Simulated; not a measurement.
**ZrOs: a two-dimensional strain map**

The task, for ZrOs: strain the cell in the xy plane and along z independently.

Method: DFT PBEsol, scalar-relativistic, plane waves, PAW.

### 1 The starting structure

It takes space group Pm-3m (No. 221, cubic). Conventional cell: a = 3.263 Å, b = 3.263 Å, c = 3.263 Å, α = 90.00°, β = 90.00°, γ = 90.00°. Zr (site symmetry m-3m) has 8 Os at 2.83 Å as nearest neighbours. Around Os (site symmetry m-3m) lie 8 Zr at 2.83 Å.

Coordinates:

```cif
data_structure
_symmetry_space_group_name_H-M 'P 1'
_symmetry_Int_Tables_number 1
_cell_length_a 3.2630
_cell_length_b 3.2630
_cell_length_c 3.2630
_cell_angle_alpha 90.000
_cell_angle_beta 90.000
_cell_angle_gamma 90.000
_cell_volume 34.74
loop_
_atom_site_label
_atom_site_type_symbol
_atom_site_fract_x
_atom_site_fract_y
_atom_site_fract_z
_atom_site_occupancy
Zr1 Zr 0.50000 0.50000 0.50000 1
Os1 Os 0.00000 0.00000 0.00000 1
```

The structure comes from the Crystallography Open Database.

### 2 Probe: one point at the start

input.yaml reads:

```yaml
crystal:
  lattice:
    - [3.263, 0.0, 0.0]
    - [0.0, 3.263, 0.0]
    - [0.0, 0.0, 3.263]
  atoms:
    - { symbol: Zr, position: [0.5, 0.5, 0.5] }
    - { symbol: Os, position: [0.0, 0.0, 0.0] }
basis:
  ecutwfc: 420
kpoints:
  mp_grid: { grid: [6, 6, 6] }
hamiltonian:
  xc: pbesol
scf:
  occupations: { method: gaussian, width: 0.1 }
output:
  forces: true
  stress: true
  eigenvalues: true
```

The log of the run, cut to the lines that bear on the results:

```text
[...]
SCF converged after 6 iterations
Free energy (F): -15380.672159 eV
[...]
E sigma→0 (E₀):  -15380.669131 eV
Entropy (-TS):   -0.006057 eV (-3.028 meV/atom)
Fermi energy:    19.898220 eV
[...]
--- Forces (eV/Å), atoms counted from 1 ---
  atom   1  Zr     0.00000000     0.00000000    -0.00000000
  atom   2  Os    -0.00000000     0.00000000     0.00000000
[...]
--- Stress (GPa, compression-positive) ---
       -2.984224      -0.000000       0.000000
       -0.000000      -2.984224      -0.000000
        0.000000       0.000000      -2.984224
  P = ⅓ Tr σ = -2.9842 GPa (-29.842 kbar)
--- Band table (eV; the first three rows and the last of 20) ---
  k-point 0: bands = ["-66.2864", "-28.8623", "-25.6748", "-25.6748", "-25.6748", "-6.7528", "-6.7528", "-6.7528", "11.7162", "14.4914", "14.4914", "18.0959", "18.0959", "18.0959", "21.8511", "21.8511", "24.9475", "24.9475"]
[...]
```

Wall time 1.1 s (1 thread of an Arm CPU, shared host); peak memory 0.28 GiB.

The cell is taken as given, not relaxed at this level.

### 3 The undisturbed cell

Changes to input.yaml since step 2:

```diff
@@ -11,3 +11,3 @@
 kpoints:
-  mp_grid: { grid: [6, 6, 6] }
+  mp_grid: { grid: [14, 14, 14] }
 hamiltonian:
@@ -15,3 +15,3 @@
 scf:
-  occupations: { method: gaussian, width: 0.1 }
+  occupations: { method: gaussian, width: 0.15 }
 output:
```

The log of the run, cut to the lines that bear on the results:

```text
Warning: RAYON_NUM_THREADS=1 ignored (pool sized by the plan → 1); use --threads N
[...]
Pseudopotentials: kind: paw
Pseudopotential: Zr, paw, valence charge 12, recommended cutoff 420 eV (normal), Zr.paw
Pseudopotential: Os, paw, valence charge 16, recommended cutoff 420 eV (normal), Os.paw
Functional definition: PBEsol
[...]
Crystal: 2 atoms, lattice volume = 34.742 Å³
Basis set: ecut = 420 eV, 691 PW (Γ), exchange–correlation on 48×48×48 points (8 copies of the dense FFT grid, shifted against one another)
Bands: 18, of which v1, the nominal top of the filled ones, is band 14 counted from 1 (13 counted from 0)
Symmetry: 48 space group operations
Space group: Pm-3m (ITA 221), of the structure as read, at distance tolerance 3.3e-5 Å
k-points: 120 of 2744
[...]
SCF iter   1: F=—  HF=-15380.744132 eV  |F-HF|=—  |Δ(HF+E_count)|=         —  Δρ=3.57e-3  dr2=2.17e-3  ethr=1.77e-3  ⟨swp⟩=4.1  Hψ=8622  notcnv=0
[...]
SCF iter   6: F=-15380.744588 eV  HF=-15380.744588 eV  |F-HF|=2.49e-10  |Δ(HF+E_count)|=   3.25e-9  Δρ=1.10e-6  dr2=3.27e-10  ethr=2.82e-11  ⟨swp⟩=1.9  Hψ=6412  notcnv=0
[...]
SCF converged after 6 iterations
Free energy (F): -15380.744588 eV
[...]
E sigma→0 (E₀):  -15380.742813 eV
Entropy (-TS):   -0.003551 eV (-1.775 meV/atom)
Fermi energy:    19.676224 eV
[...]
--- Forces (eV/Å), atoms counted from 1 ---
  atom   1  Zr     0.00000000    -0.00000000    -0.00000000
  atom   2  Os     0.00000000     0.00000000     0.00000000
[...]
--- Stress (GPa, compression-positive) ---
       -3.208010       0.000000       0.000000
        0.000000      -3.208010       0.000000
        0.000000       0.000000      -3.208010
  P = ⅓ Tr σ = -3.2080 GPa (-32.080 kbar)
--- Band table (eV; the first three rows and the last of 120) ---
  k-point 0: bands = ["-66.1899", "-28.9103", "-25.5848", "-25.5848", "-25.5848", "-6.7982", "-6.7982", "-6.7982", "11.7238", "14.5171", "14.5171", "18.1383", "18.1383", "18.1383", "21.8565", "21.8565", "24.9335", "24.9335"]
[...]
```

Wall time 3.8 s (1 thread of an Arm CPU, shared host); peak memory 0.35 GiB.

Reference values: F = -15380.7446 eV; pressure -3.21 GPa; largest force 0.000 eV/Å; gap on the mesh none (metal).

### 4 The scan: a two-dimensional strain map

The cell is strained by p along both x and y and by q along z, with fractional coordinates fixed.

### 5 p = -0.050, q = -0.050

Changes to input.yaml since step 3:

```diff
@@ -2,5 +2,5 @@
   lattice:
-    - [3.263, 0.0, 0.0]
-    - [0.0, 3.263, 0.0]
-    - [0.0, 0.0, 3.263]
+    - [3.09985, 0.0, 0.0]
+    - [0.0, 3.09985, 0.0]
+    - [0.0, 0.0, 3.09985]
   atoms:
```

The log of the run, cut to the lines that bear on the results:

```text
Warning: RAYON_NUM_THREADS=1 ignored (pool sized by the plan → 1); use --threads N
[...]
[... 4 set-up lines as earlier in the session ...]
[...]
Crystal: 2 atoms, lattice volume = 29.787 Å³
Basis set: ecut = 420 eV, 587 PW (Γ), exchange–correlation on 48×48×48 points (8 copies of the dense FFT grid, shifted against one another)
Bands: 18, of which v1, the nominal top of the filled ones, is band 14 counted from 1 (13 counted from 0)
[... 1 set-up line as earlier in the session ...]
Space group: Pm-3m (ITA 221), of the structure as read, at distance tolerance 3.1e-5 Å
k-points: 120 of 2744
[...]
SCF iter   1: F=—  HF=-15380.234958 eV  |F-HF|=—  |Δ(HF+E_count)|=         —  Δρ=4.26e-3  dr2=5.66e-3  ethr=1.77e-3  ⟨swp⟩=4.2  Hψ=8730  notcnv=0
[...]
SCF iter   6: F=-15380.234427 eV  HF=-15380.234427 eV  |F-HF|=3.09e-11  |Δ(HF+E_count)|=   2.26e-9  Δρ=1.23e-6  dr2=9.66e-11  ethr=3.67e-11  ⟨swp⟩=1.8  Hψ=6746  notcnv=0
[...]
SCF converged after 6 iterations
Free energy (F): -15380.234427 eV
[...]
E sigma→0 (E₀):  -15380.231381 eV
Entropy (-TS):   -0.006092 eV (-3.046 meV/atom)
Fermi energy:    23.442864 eV
[...]
--- Forces (eV/Å), atoms counted from 1 ---
  atom   1  Zr     0.00000000    -0.00000000     0.00000000
  atom   2  Os    -0.00000000    -0.00000000    -0.00000000
[...]
--- Stress (GPa, compression-positive) ---
       41.670168       0.000000       0.000000
        0.000000      41.670168       0.000000
        0.000000       0.000000      41.670168
  P = ⅓ Tr σ = 41.6702 GPa (416.702 kbar)
--- Band table (eV; the first three rows and the last of 120) ---
  k-point 0: bands = ["-62.5036", "-24.8042", "-21.9584", "-21.9584", "-21.9584", "-2.6461", "-2.6461", "-2.6461", "14.9264", "17.0713", "17.0713", "21.5737", "21.5737", "21.5737", "25.9528", "25.9528", "29.7633", "29.7633"]
[...]
```

Run time: 3.5 s. Hardware: 1 thread of an Arm CPU, shared host; peak memory 0.35 GiB.

### 6 p = -0.050, q = 0.000

Changes to input.yaml since step 5:

```diff
@@ -4,3 +4,3 @@
     - [0.0, 3.09985, 0.0]
-    - [0.0, 0.0, 3.09985]
+    - [0.0, 0.0, 3.263]
   atoms:
```

The log of the run, cut to the lines that bear on the results:

```text
[...]
SCF converged after 6 iterations
Free energy (F): -15380.503676 eV
[...]
E sigma→0 (E₀):  -15380.500468 eV
Entropy (-TS):   -0.006416 eV (-3.208 meV/atom)
Fermi energy:    22.130913 eV
[...]
--- Forces (eV/Å), atoms counted from 1 ---
  atom   1  Zr     0.00000000     0.00000000     0.00000000
  atom   2  Os    -0.00000000     0.00000000     0.00000000
[...]
--- Stress (GPa, compression-positive) ---
       28.314729       0.000000       0.000000
        0.000000      28.314729       0.000000
        0.000000       0.000000      14.721470
  P = ⅓ Tr σ = 23.7836 GPa (237.836 kbar)
--- Band table (eV; the first three rows and the last of 288) ---
  k-point 0: bands = ["-63.7772", "-26.2208", "-23.2728", "-23.1763", "-23.1763", "-4.1498", "-4.0433", "-4.0433", "13.7850", "16.1225", "16.2666", "20.2210", "20.2210", "20.7768", "24.0823", "24.9158", "28.0128", "28.1327"]
[...]
```

Run time: 8.1 s. Hardware: 1 thread of an Arm CPU, shared host; peak memory 0.42 GiB.

### 7 At p = -0.050, q = 0.050

Changes to input.yaml since step 6:

```diff
@@ -4,3 +4,3 @@
     - [0.0, 3.09985, 0.0]
-    - [0.0, 0.0, 3.263]
+    - [0.0, 0.0, 3.42615]
   atoms:
```

The log of the run, cut to the lines that bear on the results:

```text
[...]
SCF converged after 6 iterations
Free energy (F): -15380.560450 eV
[...]
E sigma→0 (E₀):  -15380.556391 eV
Entropy (-TS):   -0.008119 eV (-4.059 meV/atom)
Fermi energy:    20.800175 eV
[...]
--- Forces (eV/Å), atoms counted from 1 ---
  atom   1  Zr     0.00000000    -0.00000000     0.00000000
  atom   2  Os    -0.00000000    -0.00000000     0.00000000
[...]
--- Stress (GPa, compression-positive) ---
       15.879562       0.000000       0.000000
        0.000000      15.879562       0.000000
        0.000000       0.000000      -2.391267
  P = ⅓ Tr σ = 9.7893 GPa (97.893 kbar)
--- Band table (eV; the first three rows and the last of 288) ---
  k-point 0: bands = ["-64.8821", "-27.5550", "-24.3739", "-24.2538", "-24.2538", "-5.5227", "-5.3560", "-5.3560", "12.7707", "15.2917", "15.5275", "19.0870", "19.0870", "20.0383", "22.3899", "23.8345", "26.4452", "26.6494"]
[...]
```

Wall time 11 s (1 thread of an Arm CPU, shared host); peak memory 0.43 GiB.

### 8 At p = 0.000, q = -0.050

Changes to input.yaml since step 7:

```diff
@@ -2,5 +2,5 @@
   lattice:
-    - [3.09985, 0.0, 0.0]
-    - [0.0, 3.09985, 0.0]
-    - [0.0, 0.0, 3.42615]
+    - [3.263, 0.0, 0.0]
+    - [0.0, 3.263, 0.0]
+    - [0.0, 0.0, 3.09985]
   atoms:
```

The log of the run, cut to the lines that bear on the results:

```text
Warning: RAYON_NUM_THREADS=1 ignored (pool sized by the plan → 1); use --threads N
[...]
[... 4 set-up lines as earlier in the session ...]
[...]
Crystal: 2 atoms, lattice volume = 33.005 Å³
Basis set: ecut = 420 eV, 651 PW (Γ), exchange–correlation on 48×48×48 points (8 copies of the dense FFT grid, shifted against one another)
Bands: 18, of which v1, the nominal top of the filled ones, is band 14 counted from 1 (13 counted from 0)
Symmetry: 16 space group operations
Space group: P4/mmm (ITA 123), of the structure as read, at distance tolerance 3.2e-5 Å
k-points: 288 of 2744
[...]
SCF iter   1: F=—  HF=-15380.665074 eV  |F-HF|=—  |Δ(HF+E_count)|=         —  Δρ=2.78e-3  dr2=7.57e-4  ethr=1.77e-3  ⟨swp⟩=4.1  Hψ=20707  notcnv=0
[...]
SCF iter   6: F=-15380.665735 eV  HF=-15380.665735 eV  |F-HF|=2.00e-11  |Δ(HF+E_count)|=   1.75e-9  Δρ=1.99e-6  dr2=3.64e-10  ethr=2.13e-11  ⟨swp⟩=2.0  Hψ=15734  notcnv=0
[...]
SCF converged after 6 iterations
Free energy (F): -15380.665735 eV
[...]
E sigma→0 (E₀):  -15380.663282 eV
Entropy (-TS):   -0.004906 eV (-2.453 meV/atom)
Fermi energy:    20.896436 eV
[...]
--- Forces (eV/Å), atoms counted from 1 ---
  atom   1  Zr     0.00000000    -0.00000000    -0.00000000
  atom   2  Os     0.00000000     0.00000000     0.00000000
[...]
--- Stress (GPa, compression-positive) ---
        4.114183      -0.000000       0.000000
       -0.000000       4.114183      -0.000000
        0.000000      -0.000000      18.720582
  P = ⅓ Tr σ = 8.9830 GPa (89.830 kbar)
--- Band table (eV; the first three rows and the last of 288) ---
  k-point 0: bands = ["-65.0086", "-27.5866", "-24.4526", "-24.4526", "-24.3545", "-5.4950", "-5.4950", "-5.3901", "12.7196", "15.2744", "15.4073", "18.8833", "19.4467", "19.4467", "22.7214", "23.5535", "26.4507", "26.4507"]
[...]
```

It took 8.5 s on 1 thread of an Arm CPU, shared host; peak memory 0.42 GiB.

### 9 p = 0.000, q = 0.050

Changes to input.yaml since step 8:

```diff
@@ -4,3 +4,3 @@
     - [0.0, 3.263, 0.0]
-    - [0.0, 0.0, 3.09985]
+    - [0.0, 0.0, 3.42615]
   atoms:
```

The log of the run, cut to the lines that bear on the results:

```text
[...]
SCF converged after 6 iterations
Free energy (F): -15380.616185 eV
[...]
E sigma→0 (E₀):  -15380.613058 eV
Entropy (-TS):   -0.006253 eV (-3.127 meV/atom)
Fermi energy:    18.564744 eV
[...]
--- Forces (eV/Å), atoms counted from 1 ---
  atom   1  Zr     0.00000000    -0.00000000    -0.00000000
  atom   2  Os    -0.00000000     0.00000000     0.00000000
[...]
--- Stress (GPa, compression-positive) ---
       -8.974540      -0.000000       0.000000
       -0.000000      -8.974540      -0.000000
        0.000000      -0.000000     -19.180296
  P = ⅓ Tr σ = -12.3765 GPa (-123.765 kbar)
--- Band table (eV; the first three rows and the last of 288) ---
  k-point 0: bands = ["-67.2441", "-30.1374", "-26.6739", "-26.5987", "-26.5987", "-8.0627", "-8.0061", "-8.0061", "10.8364", "13.7121", "13.8293", "17.0179", "17.0179", "17.4527", "20.3176", "20.9515", "23.4819", "23.5677"]
[...]
```

It took 8.8 s on 1 thread of an Arm CPU, shared host; peak memory 0.43 GiB.

### 10 p = 0.050, q = -0.050

Changes to input.yaml since step 9:

```diff
@@ -2,5 +2,5 @@
   lattice:
-    - [3.263, 0.0, 0.0]
-    - [0.0, 3.263, 0.0]
-    - [0.0, 0.0, 3.42615]
+    - [3.42615, 0.0, 0.0]
+    - [0.0, 3.42615, 0.0]
+    - [0.0, 0.0, 3.09985]
   atoms:
```

The log of the run, cut to the lines that bear on the results:

```text
[...]
SCF converged after 6 iterations
Free energy (F): -15380.482791 eV
[...]
E sigma→0 (E₀):  -15380.479050 eV
Entropy (-TS):   -0.007483 eV (-3.741 meV/atom)
Fermi energy:    18.575400 eV
[...]
--- Forces (eV/Å), atoms counted from 1 ---
  atom   1  Zr     0.00000000     0.00000000     0.00000000
  atom   2  Os    -0.00000000     0.00000000     0.00000000
[...]
--- Stress (GPa, compression-positive) ---
      -19.256214       0.000000       0.000000
        0.000000     -19.256214       0.000000
        0.000000       0.000000       4.282590
  P = ⅓ Tr σ = -11.4099 GPa (-114.099 kbar)
--- Band table (eV; the first three rows and the last of 288) ---
  k-point 0: bands = ["-67.1614", "-30.0885", "-26.5971", "-26.5971", "-26.4244", "-8.0137", "-8.0137", "-7.8571", "10.8820", "13.7118", "13.9212", "16.6138", "17.6137", "17.6137", "19.9015", "21.3383", "23.5916", "23.5916"]
[...]
```

It took 8.7 s on 1 thread of an Arm CPU, shared host; peak memory 0.43 GiB.

### 11 At p = 0.050, q = 0.000

Changes to input.yaml since step 10:

```diff
@@ -4,3 +4,3 @@
     - [0.0, 3.42615, 0.0]
-    - [0.0, 0.0, 3.09985]
+    - [0.0, 0.0, 3.263]
   atoms:
```

The log of the run, cut to the lines that bear on the results:

```text
[...]
SCF converged after 6 iterations
Free energy (F): -15380.428144 eV
[...]
E sigma→0 (E₀):  -15380.425940 eV
Entropy (-TS):   -0.004408 eV (-2.204 meV/atom)
Fermi energy:    17.546148 eV
[...]
--- Forces (eV/Å), atoms counted from 1 ---
  atom   1  Zr    -0.00000000    -0.00000000    -0.00000000
  atom   2  Os     0.00000000     0.00000000     0.00000000
[...]
--- Stress (GPa, compression-positive) ---
      -23.388144      -0.000000       0.000000
       -0.000000     -23.388144      -0.000000
        0.000000      -0.000000     -12.674616
  P = ⅓ Tr σ = -19.8170 GPa (-198.170 kbar)
--- Band table (eV; the first three rows and the last of 288) ---
  k-point 0: bands = ["-68.2731", "-31.3180", "-27.6669", "-27.6669", "-27.5846", "-9.2245", "-9.2245", "-9.1691", "10.0019", "12.9897", "13.0955", "15.9048", "16.3482", "16.3482", "19.1693", "19.8043", "22.1720", "22.1720"]
[...]
```

It took 9.1 s on 1 thread of an Arm CPU, shared host; peak memory 0.44 GiB.

### 12 Point p = 0.050, q = 0.050

Changes to input.yaml since step 11:

```diff
@@ -4,3 +4,3 @@
     - [0.0, 3.42615, 0.0]
-    - [0.0, 0.0, 3.263]
+    - [0.0, 0.0, 3.42615]
   atoms:
```

The log of the run, cut to the lines that bear on the results:

```text
[...]
SCF converged after 6 iterations
Free energy (F): -15380.194652 eV
[...]
E sigma→0 (E₀):  -15380.192897 eV
Entropy (-TS):   -0.003511 eV (-1.755 meV/atom)
Fermi energy:    16.566710 eV
[...]
--- Forces (eV/Å), atoms counted from 1 ---
  atom   1  Zr     0.00000000     0.00000000    -0.00000000
  atom   2  Os     0.00000000     0.00000000    -0.00000000
[...]
--- Stress (GPa, compression-positive) ---
      -25.791103       0.000000       0.000000
        0.000000     -25.791103       0.000000
        0.000000       0.000000     -25.791103
  P = ⅓ Tr σ = -25.7911 GPa (-257.911 kbar)
--- Band table (eV; the first three rows and the last of 120) ---
  k-point 0: bands = ["-69.2572", "-32.4609", "-28.6130", "-28.6130", "-28.6130", "-10.3500", "-10.3500", "-10.3500", "9.2173", "12.3408", "12.3408", "15.2623", "15.2623", "15.2623", "18.4070", "18.4070", "20.9009", "20.9009"]
[...]
```

Wall time 4.2 s (1 thread of an Arm CPU, shared host); peak memory 0.36 GiB.

### 13 p = -0.050, q = -0.025

Changes to input.yaml since step 12:

```diff
@@ -2,5 +2,5 @@
   lattice:
-    - [3.42615, 0.0, 0.0]
-    - [0.0, 3.42615, 0.0]
-    - [0.0, 0.0, 3.42615]
+    - [3.09985, 0.0, 0.0]
+    - [0.0, 3.09985, 0.0]
+    - [0.0, 0.0, 3.181425]
   atoms:
```

The log of the run, cut to the lines that bear on the results:

```text
Warning: RAYON_NUM_THREADS=1 ignored (pool sized by the plan → 1); use --threads N
[...]
[... 4 set-up lines as earlier in the session ...]
[...]
Crystal: 2 atoms, lattice volume = 30.571 Å³
Basis set: ecut = 420 eV, 603 PW (Γ), exchange–correlation on 48×48×48 points (8 copies of the dense FFT grid, shifted against one another)
Bands: 18, of which v1, the nominal top of the filled ones, is band 14 counted from 1 (13 counted from 0)
[... 1 set-up line as earlier in the session ...]
Space group: P4/mmm (ITA 123), of the structure as read, at distance tolerance 3.1e-5 Å
k-points: 288 of 2744
[...]
SCF iter   1: F=—  HF=-15380.402342 eV  |F-HF|=—  |Δ(HF+E_count)|=         —  Δρ=3.55e-3  dr2=3.06e-3  ethr=1.77e-3  ⟨swp⟩=4.3  Hψ=20888  notcnv=0
[...]
SCF iter   6: F=-15380.402308 eV  HF=-15380.402308 eV  |F-HF|=2.22e-10  |Δ(HF+E_count)|=   3.29e-9  Δρ=1.39e-6  dr2=4.26e-10  ethr=5.13e-11  ⟨swp⟩=2.1  Hψ=15795  notcnv=0
[...]
SCF converged after 6 iterations
Free energy (F): -15380.402308 eV
[...]
E sigma→0 (E₀):  -15380.399268 eV
Entropy (-TS):   -0.006079 eV (-3.040 meV/atom)
Fermi energy:    22.768383 eV
[...]
--- Forces (eV/Å), atoms counted from 1 ---
  atom   1  Zr     0.00000000    -0.00000000     0.00000000
  atom   2  Os    -0.00000000     0.00000000     0.00000000
[...]
--- Stress (GPa, compression-positive) ---
       34.673666       0.000000       0.000000
        0.000000      34.673666       0.000000
        0.000000       0.000000      27.221335
  P = ⅓ Tr σ = 32.1896 GPa (321.896 kbar)
--- Band table (eV; the first three rows and the last of 288) ---
  k-point 0: bands = ["-63.1595", "-25.5248", "-22.6368", "-22.5851", "-22.5851", "-3.4181", "-3.3573", "-3.3573", "14.3386", "16.5841", "16.6585", "20.8699", "20.8699", "21.1667", "24.9929", "25.4418", "28.8629", "28.9271"]
[...]
```

Run time: 8.1 s. Hardware: 1 thread of an Arm CPU, shared host; peak memory 0.41 GiB.

### 14 p = -0.050, q = 0.025

Changes to input.yaml since step 13:

```diff
@@ -4,3 +4,3 @@
     - [0.0, 3.09985, 0.0]
-    - [0.0, 0.0, 3.181425]
+    - [0.0, 0.0, 3.344575]
   atoms:
```

The log of the run, cut to the lines that bear on the results:

```text
Warning: RAYON_NUM_THREADS=1 ignored (pool sized by the plan → 1); use --threads N
[...]
[... 4 set-up lines as earlier in the session ...]
[...]
Crystal: 2 atoms, lattice volume = 32.138 Å³
Basis set: ecut = 420 eV, 643 PW (Γ), exchange–correlation on 48×48×48 points (8 copies of the dense FFT grid, shifted against one another)
Bands: 18, of which v1, the nominal top of the filled ones, is band 14 counted from 1 (13 counted from 0)
[... 2 set-up lines as earlier in the session ...]
k-points: 288 of 2744
[...]
SCF iter   1: F=—  HF=-15380.552171 eV  |F-HF|=—  |Δ(HF+E_count)|=         —  Δρ=2.74e-3  dr2=1.21e-3  ethr=1.77e-3  ⟨swp⟩=4.1  Hψ=20779  notcnv=0
[...]
SCF iter   6: F=-15380.552638 eV  HF=-15380.552638 eV  |F-HF|=3.64e-10  |Δ(HF+E_count)|=   1.52e-9  Δρ=1.23e-6  dr2=4.64e-10  ethr=2.37e-11  ⟨swp⟩=2.1  Hψ=15981  notcnv=0
[...]
SCF converged after 6 iterations
Free energy (F): -15380.552638 eV
[...]
E sigma→0 (E₀):  -15380.548508 eV
Entropy (-TS):   -0.008260 eV (-4.130 meV/atom)
Fermi energy:    21.460221 eV
[...]
--- Forces (eV/Å), atoms counted from 1 ---
  atom   1  Zr     0.00000000    -0.00000000     0.00000000
  atom   2  Os    -0.00000000    -0.00000000     0.00000000
[...]
--- Stress (GPa, compression-positive) ---
       21.726578       0.000000       0.000000
        0.000000      21.726578       0.000000
        0.000000       0.000000       5.659072
  P = ⅓ Tr σ = 16.3707 GPa (163.707 kbar)
--- Band table (eV; the first three rows and the last of 288) ---
  k-point 0: bands = ["-64.3449", "-26.8990", "-23.8408", "-23.7289", "-23.7289", "-4.8520", "-4.7108", "-4.7108", "13.2634", "15.6962", "15.8889", "19.6318", "19.6318", "20.4013", "23.2149", "24.3817", "27.2078", "27.3748"]
[...]
```

Run time: 8.2 s. Hardware: 1 thread of an Arm CPU, shared host; peak memory 0.42 GiB.

(Part 1 of 2 ends here.)
